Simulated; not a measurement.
# Hf2Ge: one candidate structure, part 3 of 3

Where does Hf2Ge go from the start given, structure listed in a database for this formula (I4/mcm, No. 140)?

DFT PBE, scalar-relativistic, plane waves, PAW.

### Step 4. Changed: hubbard.sites [{species: Hf, l: d, u_eff: 2.0}], hubbard.double_counting fll, pseudopotentials.kind paw, pseudopotentials.source jth

The input, input.yaml:

```yaml
crystal:
  lattice:
    - [-3.3198681428, 3.3198681428, 2.6519158851]
    - [3.3198681428, -3.3198681428, 2.6519158851]
    - [3.3198681428, 3.3198681428, -2.6519158851]
  atoms:
    - { symbol: Hf, position: [0.3448051262, 0.1551948738, 0.5] }
    - { symbol: Hf, position: [0.8448051262, 0.3448051262, 0.1896102524] }
    - { symbol: Hf, position: [0.6551948738, 0.8448051262, 0.5] }
    - { symbol: Hf, position: [0.1551948738, 0.6551948738, 0.8103897476] }
    - { symbol: Ge, position: [0.25, 0.25, 0.0] }
    - { symbol: Ge, position: [0.75, 0.75, 0.0] }
basis:
  ecutwfc: 420
kpoints:
  mp_grid: { grid: [10, 10, 10] }
hamiltonian:
  xc: pbe
  hubbard: { sites: [{ species: Hf, l: d, u_eff: 2.0 }], double_counting: fll }
  pseudopotentials: { kind: paw, source: jth }
scf:
  occupations: { method: gaussian, width: 0.1 }
output:
  forces: true
  eigenvalues: true
  stress: true
```

Started as:

```
$ dft run input.yaml --threads 1 --pin off --max-ram 2560MiB --backend cpu --events-out ev --progress --plain --runs-dir out
```

Output (excerpt; [...] marks lines left out):

```text
Warning: basis.ecutwfc = 420 eV is below the records' recommended 1230 eV, and the density's cutoff is lower with it unless basis.ecutrho_ratio is high enough to keep the records' density cutoff: compare with a run at a higher cutoff
Warning: <dir> the checks of this Hf dataset prove no rule for summing its radial tables, as where they were carried onto another mesh than they were made on, and Gregory's rule is taken, under which a leading mesh point left out moves its sums only by what lay on the interval it spanned. [...]
Warning: <dir> the checks of this Ge dataset prove no rule for summing its radial tables, as where they were carried onto another mesh than they were made on, and Gregory's rule is taken, under which a leading mesh point left out moves its sums only by what lay on the interval it spanned. [...]
Warning: RAYON_NUM_THREADS=1 ignored (pool sized by the plan → 1); use --threads N
[...]
SCF converged after 8 iterations
Free energy (F): -46471.386359 eV
[...]
E sigma→0 (E₀):  -46471.380488 eV
Entropy (-TS):   -0.011741 eV (-1.957 meV/atom)
Fermi energy:    16.013593 eV
[...]
--- Forces (eV/Å), atoms counted from 1 ---
  atom   1  Hf    -0.00304265     0.00304265     0.00000000
  atom   2  Hf     0.00304265     0.00304265    -0.00000000
  atom   3  Hf     0.00304265    -0.00304265    -0.00000000
  atom   4  Hf    -0.00304265    -0.00304265     0.00000000
  atom   5  Ge    -0.00000000     0.00000000     0.00000000
  atom   6  Ge     0.00000000     0.00000000    -0.00000000
[...]
--- Stress (GPa, compression-positive) ---
        2.848001      -0.000000      -0.000000
       -0.000000       2.848001       0.000000
       -0.000000      -0.000000       2.346841
  P = ⅓ Tr σ = 2.6809 GPa (26.809 kbar)
--- Band table (eV; the first three rows and the last of 102) ---
[...]
Occupation matrices written to <dir>
```

Run time: 41 s. Hardware: 1 thread of Arm Neoverse V2, shared host; peak memory 1.1 GiB.

| run | ending | energy change | pressure (GPa) | gap (eV) | force (eV/Å) | cycles | time |
| --- | --- | --- | --- | --- | --- | --- | --- |
| step 3 | converged | - | 0.0 | 0.00 | 0.00 | - | 6.2 min |
| variant | converged | not comparable | 2.7 | 0.00 | 0.00 | 8 | 41 s |

A change of potentials puts the total energy on another scale; the pressure goes from 0.0 to 2.7 GPa. The Hubbard U changed too. The cutoff is far under what these potentials recommend, so these values carry a basis error that can be large.

### Step 5. Results

What follows sums up all 3 parts. Changes of volume or cell count from the first structure of part 1.

Formation energies count from the elements, computed with the same settings in runs not shown here.

```
                          quantity                                                                      value
               cell (conventional)  a = 6.640 Å, b = 6.640 Å, c = 5.304 Å, α = 90.00°, β = 90.00°, γ = 90.00°
                       space group                                                           I4/mcm (No. 140)
                            volume                                                              19.49 Å³/atom
                   gap on the mesh                                                               none (metal)
formation energy from the elements                                                             -0.651 eV/atom
```

The space group stayed I4/mcm, and from the first guess the volume went from 19.10 to 19.49 Å³/atom. With -0.65 eV/atom it lies under the elements, which doesn't yet make it stable against other compounds of them. Spin-orbit coupling is left out for Hf.
